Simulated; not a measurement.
# SnH₃S+: one structure at several levels

How do the functionals fare away from a minimum? The structure is a structure displaced at random from a GFN2-xTB minimum.

Computed with an electronic-structure code, Gaussian basis. Level: single points in def2-TZVPP.

Correlated methods freeze the cores. Filled d shells of the heavier atoms are correlated. Core potentials replace the inner electrons past krypton, and spin-orbit coupling is left out.

**1. Starting geometry**

SMILES `[SH][SnH2+]`, 5 atoms, charge 1, spin multiplicity 1.

Atoms are counted from 1 here; the program's logs count them from 0.

Bond lengths: S1–Sn2 2.362 Å, S1–H3 1.384 Å, Sn2–H4 1.774 Å, Sn2–H5 1.809 Å. Angles: Sn2–S1–H3 94.6°, S1–Sn2–H4 126.5°, S1–Sn2–H5 125.1°, H4–Sn2–H5 108.1°.

Coordinates:

```
S     0.9655   -1.3482    0.7572
Sn   -0.0136    0.4678   -0.3934
H    -0.1545   -1.6069    1.5287
H    -0.8657    0.3975   -1.9478
H     0.1302    2.2044    0.0916
```

**2. CCSD(T)/def2-TZVPP**

The input, run/in.yaml:

```yaml
crystal:
  periodic: [false, false, false]
  atoms:
    - {symbol: S, position_ang: [0.965500, -1.348200, 0.757200]}
    - {symbol: Sn, position_ang: [-0.013600, 0.467800, -0.393400]}
    - {symbol: H, position_ang: [-0.154500, -1.606900, 1.528700]}
    - {symbol: H, position_ang: [-0.865700, 0.397500, -1.947800]}
    - {symbol: H, position_ang: [0.130200, 2.204400, 0.091600]}
basis:
  gaussian: {orbitals: def2-TZVPP}
total_charge: 1
correlation: {method: ccsd_t}
output: {forces: true}
```

Run with:

```console
dft run in.yaml --threads 4 --pin off --events-out ev --progress --plain --max-ram 5222MiB
```

Output (excerpt; [...] marks lines left out):

```text
Functional definition: HF
  name "HF"
  cite "Fock, Z. Phys. 61, 126 (1930) doi:10.1007/BF01340294"
  parent pbe
[...]
936 factors; integrals over basis functions are off by at most 8.6e-4 eV
[...]
mean field -16663.09667683 eV, -612.3575082210 hartree, gradient 2.8e-6 eV, S^2 0.000000; 1 other end points of the search recorded, 0 dependent functions left out
9 core orbitals not correlated: weight in the atoms' cores, before any rotation towards them, 1.000 or more for the frozen orbitals, at most 0.000 for the correlated occupied ones
reference -16663.09667683 eV, -612.3575082210 hartree; 11, 11 occupied and 114, 114 virtual orbitals, 936 factors
second order -12.98984914 eV of doubles, -0.00000000 eV of singles
cycle   1  -13.23611703 eV  change   -2.5e-1 eV  update   9.0e-2
[...]
cycle  12  -13.68147904 eV  change   -9.1e-8 eV  update   2.4e-6
perturbative correction -0.48575931 eV, -0.0178513252 hartree
[...]
Total energy: -16677.26391518 eV, -612.8781446273 hartree
Atom 0 at     0.965500    -1.348200     0.757200 Å, force    -0.644880    -0.029488     0.319625 eV/Å
Atom 1 at    -0.013600     0.467800    -0.393400 Å, force    -0.464942     1.359036    -0.533454 eV/Å
Atom 2 at    -0.154500    -1.606900     1.528700 Å, force     0.586184     0.295578    -0.550207 eV/Å
Atom 3 at    -0.865700     0.397500    -1.947800 Å, force     0.511372    -0.245516     0.908284 eV/Å
Atom 4 at     0.130200     2.204400     0.091600 Å, force     0.012265    -1.379610    -0.144248 eV/Å
Dipole moment:    -0.258207     0.163825    -0.032441 e Å
```

Run time: 22 s. Hardware: 4 threads of Intel Xeon 6975P-C, shared host; peak memory 1.4 GiB.

**3. PBE0-D4/def2-TZVPP**

Changes to run/in.yaml since step 2:

```diff
@@ -11,3 +11,3 @@
 total_charge: 1
-correlation: {method: ccsd_t}
-output: {forces: true}
+hamiltonian: {xc: pbe0, dispersion: d4}
+output: {forces: true, orbitals: {seedname: orbitals}}
```

Run with:

```console
dft run in.yaml --threads 4 --pin off --events-out ev --progress --plain --max-ram 5222MiB
```

Output (excerpt; [...] marks lines left out):

```text
Functional definition: PBE0
  name "PBE0"
  cite "Adamo & Barone, J. Chem. Phys. 110, 6158 (1999) doi:10.1063/1.478522"
  cite "Perdew, Burke & Ernzerhof, Phys. Rev. Lett. 77, 3865 (1996) doi:10.1103/PhysRevLett.77.3865"
[... 1 set-up line as earlier in the session ...]
[...]
953 factors; their error is unknown
[...]
mean field -16704.03294477 eV, -613.8618883202 hartree, gradient 3.3e-5 eV, S^2 0.000000; 0 other end points of the search recorded, 0 dependent functions left out
[...]
reference -16704.03297350 eV, -613.8618893759 hartree; 20, 20 occupied and 114, 114 virtual orbitals, 953 factors
Total energy: -16704.09634382 eV, -613.8642181921 hartree
Atom 0 at     0.965500    -1.348200     0.757200 Å, force    -0.627994     0.042868     0.247801 eV/Å
Atom 1 at    -0.013600     0.467800    -0.393400 Å, force    -0.382109     1.218102    -0.441523 eV/Å
Atom 2 at    -0.154500    -1.606900     1.528700 Å, force     0.534956     0.266237    -0.499246 eV/Å
Atom 3 at    -0.865700     0.397500    -1.947800 Å, force     0.446071    -0.265941     0.789452 eV/Å
Atom 4 at     0.130200     2.204400     0.091600 Å, force     0.029076    -1.261266    -0.096485 eV/Å
Dipole moment:    -0.267548     0.167603    -0.031577 e Å
```

Wall time 0.7 s (4 threads of Intel Xeon 6975P-C, shared host); peak memory 0.24 GiB.

**4. wB97M-V/def2-TZVPP**

Changes to run/in.yaml since step 3:

```diff
@@ -11,3 +11,3 @@
 total_charge: 1
-hamiltonian: {xc: pbe0, dispersion: d4}
-output: {forces: true, orbitals: {seedname: orbitals}}
+hamiltonian: {xc: {name: wB97M-V}}
+output: {forces: true}
```

Run with:

```console
dft run in.yaml --threads 4 --pin off --events-out ev --progress --plain --max-ram 5222MiB
```

Output (excerpt; [...] marks lines left out):

```text
Functional definition: wB97M-V
  name "wB97M-V"
  cite "Mardirossian & Head-Gordon, J. Chem. Phys. 144, 214110 (2016) doi:10.1063/1.4952647"
  cite "Becke, J. Chem. Phys. 107, 8554 (1997) doi:10.1063/1.475007"
  cite "Vydrov & Van Voorhis, J. Chem. Phys. 133, 244103 (2010) doi:10.1063/1.3521275"
  # Of w^i u^j: cxij and so on, Table III.
[...]
  gx(w, u) = 1 - cx + cx01*u + cx10*w
  gss(w, u) = css00 + css04*u^4 + css10*w + css20*w^2 + css43*w^4*u^3
  gos(w, u) = cos00 + cos10*w + (cos20 + cos21*u)*w^2 + (cos60 + cos61*u)*w^6
[...]
      + integral(e_c_pw_mod_opposite_spin*gos(b97_w_opposite, b97_u_opposite)) + vv10(b, c)
900 factors; their error is unknown
191 factors; integrals over basis functions are off by at most 2.4e-5 eV
[...]
mean field -16705.49836594 eV, -613.9157415546 hartree, gradient 8.7e-5 eV, S^2 0.000000; 0 other end points of the search recorded, 0 dependent functions left out
[...]
reference -16705.49841134 eV, -613.9157432232 hartree; 20, 20 occupied and 114, 114 virtual orbitals, 900 factors
Total energy: -16705.49841134 eV, -613.9157432232 hartree
Atom 0 at     0.965500    -1.348200     0.757200 Å, force    -0.708955     0.063115     0.268562 eV/Å
Atom 1 at    -0.013600     0.467800    -0.393400 Å, force    -0.423309     1.348814    -0.533698 eV/Å
Atom 2 at    -0.154500    -1.606900     1.528700 Å, force     0.593051     0.291854    -0.549928 eV/Å
Atom 3 at    -0.865700     0.397500    -1.947800 Å, force     0.531055    -0.259279     0.958902 eV/Å
Atom 4 at     0.130200     2.204400     0.091600 Å, force     0.008158    -1.444504    -0.143838 eV/Å
Dipole moment:    -0.263358     0.169512    -0.035689 e Å
```

Wall time 1.9 s (4 threads of Intel Xeon 6975P-C, shared host); peak memory 0.32 GiB.

**5. r2SCAN-D4/def2-TZVPP**

Changes to run/in.yaml since step 4:

```diff
@@ -11,3 +11,3 @@
 total_charge: 1
-hamiltonian: {xc: {name: wB97M-V}}
+hamiltonian: {xc: r2scan, dispersion: d4}
 output: {forces: true}
```

Run with:

```console
dft run in.yaml --threads 4 --pin off --events-out ev --progress --plain --max-ram 5222MiB
```

Output (excerpt; [...] marks lines left out):

```text
Functional definition: r2SCAN
  name "r2SCAN"
  cite "Furness, Kaplan, Ning, Perdew & Sun, J. Phys. Chem. Lett. 11, 8208 (2020) doi:10.1021/acs.jpclett.0c02405"
  cite "Furness, Kaplan, Ning, Perdew & Sun, J. Phys. Chem. Lett. 11, 9248 (2020) doi:10.1021/acs.jpclett.0c03077"
  parent r2scan
[...]
849 factors; their error is unknown
[...]
mean field -16709.06540053 eV, -614.0468276583 hartree, gradient 7.0e-5 eV, S^2 0.000000; 0 other end points of the search recorded, 0 dependent functions left out
[...]
reference -16709.06541136 eV, -614.0468280562 hartree; 20, 20 occupied and 114, 114 virtual orbitals, 849 factors
Total energy: -16709.08091129 eV, -614.0473976679 hartree
Atom 0 at     0.965500    -1.348200     0.757200 Å, force    -0.568710     0.006734     0.251556 eV/Å
Atom 1 at    -0.013600     0.467800    -0.393400 Å, force    -0.411232     1.217967    -0.435171 eV/Å
Atom 2 at    -0.154500    -1.606900     1.528700 Å, force     0.505348     0.261345    -0.480929 eV/Å
Atom 3 at    -0.865700     0.397500    -1.947800 Å, force     0.435912    -0.265876     0.754567 eV/Å
Atom 4 at     0.130200     2.204400     0.091600 Å, force     0.038681    -1.220169    -0.090024 eV/Å
Dipole moment:    -0.263364     0.160371    -0.027572 e Å
```

It took 1 s on 4 threads of Intel Xeon 6975P-C, shared host; peak memory 0.17 GiB.

**6. PBE-D4/def2-TZVPP**

Changes to run/in.yaml since step 5:

```diff
@@ -11,3 +11,3 @@
 total_charge: 1
-hamiltonian: {xc: r2scan, dispersion: d4}
+hamiltonian: {xc: pbe, dispersion: d4}
 output: {forces: true}
```

Run with:

```console
dft run in.yaml --threads 4 --pin off --events-out ev --progress --plain --max-ram 5222MiB
```

Output (excerpt; [...] marks lines left out):

```text
Functional definition: PBE
  name "PBE"
[... 2 set-up lines as earlier in the session ...]
[...]
849 factors; their error is unknown
[...]
mean field -16702.93026735 eV, -613.8213656724 hartree, gradient 4.0e-5 eV, S^2 0.000000; 0 other end points of the search recorded, 0 dependent functions left out
[...]
reference -16702.93030655 eV, -613.8213671128 hartree; 20, 20 occupied and 114, 114 virtual orbitals, 849 factors
Total energy: -16703.00542613 eV, -613.8241277064 hartree
Atom 0 at     0.965500    -1.348200     0.757200 Å, force    -0.251783    -0.156793     0.246241 eV/Å
Atom 1 at    -0.013600     0.467800    -0.393400 Å, force    -0.431188     1.191087    -0.409362 eV/Å
Atom 2 at    -0.154500    -1.606900     1.528700 Å, force     0.304966     0.212773    -0.341453 eV/Å
Atom 3 at    -0.865700     0.397500    -1.947800 Å, force     0.325182    -0.257277     0.547378 eV/Å
Atom 4 at     0.130200     2.204400     0.091600 Å, force     0.052823    -0.989790    -0.042803 eV/Å
Dipole moment:    -0.248948     0.145422    -0.020405 e Å
```

It took 0.85 s on 4 threads of Intel Xeon 6975P-C, shared host; peak memory 0.15 GiB.

**7. BHLYP-D4/def2-TZVPP**

Changes to run/in.yaml since step 6:

```diff
@@ -11,3 +11,3 @@
 total_charge: 1
-hamiltonian: {xc: pbe, dispersion: d4}
+hamiltonian: {xc: {name: BHLYP}, dispersion: d4}
 output: {forces: true}
```

Run with:

```console
dft run in.yaml --threads 4 --pin off --events-out ev --progress --plain --max-ram 5222MiB
```

Output (excerpt; [...] marks lines left out):

```text
Functional definition: BHLYP
  name "BHLYP"
  cite "Becke, J. Chem. Phys. 98, 1372 (1993) doi:10.1063/1.464304"
  cite "Becke, Phys. Rev. A 38, 3098 (1988) doi:10.1103/PhysRevA.38.3098"
  cite "Lee, Yang & Parr, Phys. Rev. B 37, 785 (1988) doi:10.1103/PhysRevB.37.785"
[...]
996 factors; their error is unknown
[...]
mean field -16705.69116085 eV, -613.9228266372 hartree, gradient 2.3e-5 eV, S^2 0.000000; 0 other end points of the search recorded, 0 dependent functions left out
[...]
reference -16705.69132197 eV, -613.9228325580 hartree; 20, 20 occupied and 114, 114 virtual orbitals, 996 factors
Total energy: -16705.81021232 eV, -613.9272016977 hartree
Atom 0 at     0.965500    -1.348200     0.757200 Å, force    -0.873704    -0.023084     0.424038 eV/Å
Atom 1 at    -0.013600     0.467800    -0.393400 Å, force    -0.440969     1.436035    -0.595590 eV/Å
Atom 2 at    -0.154500    -1.606900     1.528700 Å, force     0.777243     0.297060    -0.643277 eV/Å
Atom 3 at    -0.865700     0.397500    -1.947800 Å, force     0.527414    -0.265863     0.953193 eV/Å
Atom 4 at     0.130200     2.204400     0.091600 Å, force     0.010017    -1.444148    -0.138364 eV/Å
Dipole moment:    -0.271475     0.171912    -0.034441 e Å
```

Run time: 1.4 s. Hardware: 4 threads of Intel Xeon 6975P-C, shared host; peak memory 0.24 GiB.

**8. r2SCAN0-D4/def2-TZVPP**

Changes to run/in.yaml since step 7:

```diff
@@ -11,3 +11,3 @@
 total_charge: 1
-hamiltonian: {xc: {name: BHLYP}, dispersion: d4}
+hamiltonian: {xc: {name: r2SCAN0}, dispersion: d4}
 output: {forces: true}
```

Run with:

```console
dft run in.yaml --threads 4 --pin off --events-out ev --progress --plain --max-ram 5222MiB
```

Output (excerpt; [...] marks lines left out):

```text
Functional definition: r2SCAN0
  name "r2SCAN0"
  cite "Bursch, Neugebauer, Ehlert & Grimme, J. Chem. Phys. 156, 134105 (2022) doi:10.1063/5.0086040"
[... 3 set-up lines as earlier in the session ...]
[...]
953 factors; their error is unknown
[...]
mean field -16708.11912342 eV, -614.0120526159 hartree, gradient 6.8e-5 eV, S^2 0.000000; 0 other end points of the search recorded, 0 dependent functions left out
[...]
reference -16708.11913199 eV, -614.0120529308 hartree; 20, 20 occupied and 114, 114 virtual orbitals, 953 factors
Total energy: -16708.13863434 eV, -614.0127696288 hartree
Atom 0 at     0.965500    -1.348200     0.757200 Å, force    -0.808525     0.126709     0.259202 eV/Å
Atom 1 at    -0.013600     0.467800    -0.393400 Å, force    -0.379687     1.246248    -0.464461 eV/Å
Atom 2 at    -0.154500    -1.606900     1.528700 Å, force     0.653977     0.296602    -0.583601 eV/Å
Atom 3 at    -0.865700     0.397500    -1.947800 Å, force     0.513075    -0.271075     0.913739 eV/Å
Atom 4 at     0.130200     2.204400     0.091600 Å, force     0.021160    -1.398484    -0.124879 eV/Å
Dipole moment:    -0.274393     0.174433    -0.034767 e Å
```

It took 1.9 s on 4 threads of Intel Xeon 6975P-C, shared host; peak memory 0.26 GiB.

**9. The levels compared**

```csv
method,RMS force component (eV/Å),RMS error against CCSD(T) (eV/Å),angle to CCSD(T) forces (°)
CCSD(T),0.667,reference,reference
PBE0-D4,0.599,0.076,3.2
wB97M-V,0.682,0.040,3.2
r2SCAN-D4,0.584,0.088,2.6
PBE-D4,0.492,0.213,12.2
BHLYP-D4,0.731,0.092,5.3
r2SCAN0-D4,0.666,0.076,6.5
```

Energy less the free neutral atoms in their ground states at the same level (atoms from separate runs):

Differences are taken before rounding.

```csv
method,rung,energy less atoms (kJ/mol),from CCSD(T) (kJ/mol)
PBE-D4,GGA,-361.2,-34.3
r2SCAN-D4,meta-GGA,-349.9,-23.0
PBE0-D4,hybrid,-337.8,-11.0
r2SCAN0-D4,hybrid,-326.5,+0.4
BHLYP-D4,hybrid,-321.5,+5.3
wB97M-V,range-separated hybrid,-358.1,-31.2
Hartree-Fock,wavefunction,-42.4,+284.4
MP2,wavefunction,-295.0,+31.8
CCSD,wavefunction,-308.1,+18.7
CCSD(T),wavefunction,-326.9,0
```

What each level took, beside its miss in the forces (shared host):

| method | time | RMS force error (eV/Å) |
| --- | --- | --- |
| CCSD(T) | 22 s | 0 |
| PBE0-D4 | 0.7 s | 0.076 |
| wB97M-V | 1.9 s | 0.040 |
| r2SCAN-D4 | 1 s | 0.088 |
| PBE-D4 | 0.85 s | 0.213 |
| BHLYP-D4 | 1.4 s | 0.092 |
| r2SCAN0-D4 | 1.9 s | 0.076 |

**10. Outcome**

```
                                  quantity                                                                                               value
energy less free atoms, CCSD(T)/def2-TZVPP                                                                                       -326.9 kJ/mol
                       RMS force component                                                                0.492 to 0.731 eV/Å over the methods
                           RMS force error  PBE0-D4 0.076, wB97M-V 0.040, r2SCAN-D4 0.088, PBE-D4 0.213, BHLYP-D4 0.092, r2SCAN0-D4 0.076 eV/Å
                    HOMO and LUMO, PBE0-D4                                                                                 -13.05 and -9.09 eV
                             T1 diagnostic                                                                                               0.014
```

What this shows: Against CCSD(T) the functionals' energies less atoms differ by -34.3 to +5.3 kJ/mol, PBE-D4 by -34.3 kJ/mol. The reference is not at the basis limit: in triple zeta CCSD(T) underbinds, which counts against methods that bind more; the gaps are no ranking. On forces the order runs from wB97M-V to PBE-D4. Frozen-core CCSD(T) forces in triple zeta carry basis errors of their own, and this is one geometry, so small gaps rank nothing.
